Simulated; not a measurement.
**Ga²⁺ in [Ar] 3d10 4s1: an all-electron calculation**

Aim: the levels, the sizes of the orbitals and the parts of the energy of the gallium ion Ga2+.

Method: scalar-relativistic Kohn-Sham, XLYP, spin-polarised, spherical densities, finite nucleus; open shells are filled with parallel spins first. Code: a radial shooting solver on a logarithmic mesh, Libxc functionals.

## Step 1: What is computed

```
element            : gallium (Z = 31)
charge             : +2
electrons          : 29
configuration      : [Ar] 3d10 4s1
nuclear rms radius : 3.9973 fm
```

Outer shells as boxes (Hund's rule):

Ga²⁺
```
[Ar] core
3d [↑↓][↑↓][↑↓][↑↓][↑↓]
4s [↑ ]
```

## Step 2: Self-consistent calculation

Settings of this run:

```text
Z 31
configuration [Ar] 3d10 4s1 4p0 5s0
relativity scalar-relativistic
functional xlyp
spin polarised
nucleus finite rms 3.9973 fm
c 137.035999084
```

The run is started by

```
$ python run_ks.py task.json out
```

The same process makes all the runs of this session.

What does the calculation give?

As calculated:

| quantity | value |
| --- | --- |
| total energy | -1943.63173 hartree |
| exchange-correlation share of it | 3.89 % |
| −T/E | 1.0171 |
| highest occupied level | 4s up, -26.781 eV |
| most extended occupied level | 4s up, <r> = 2.07 bohr |
| radius at density 0.001 e/bohr³ | 3.29 bohr |
| maxima of the radial density | 3 |
| ionisation energy, NIST | 30.726 (exp.) eV |

The radial density shows 3 maxima for 4 occupied principal shells; where shells overlap, one shows as a shoulder or not at all. −T/E is 1.017: with relativity the kinetic term as defined here no longer equals −E. Minus the highest eigenvalue, 26.781 eV, is 87 % of the tabulated ionisation energy (30.726 eV); the potential of a semilocal functional falls off too fast, so its top eigenvalue is too shallow. 

**Sources of the measured values.**

From NIST: ionisation energy of Ga²⁺ 30.7258 eV.

Timing: the run behind this took 0.25 s on one thread (processor not recorded).
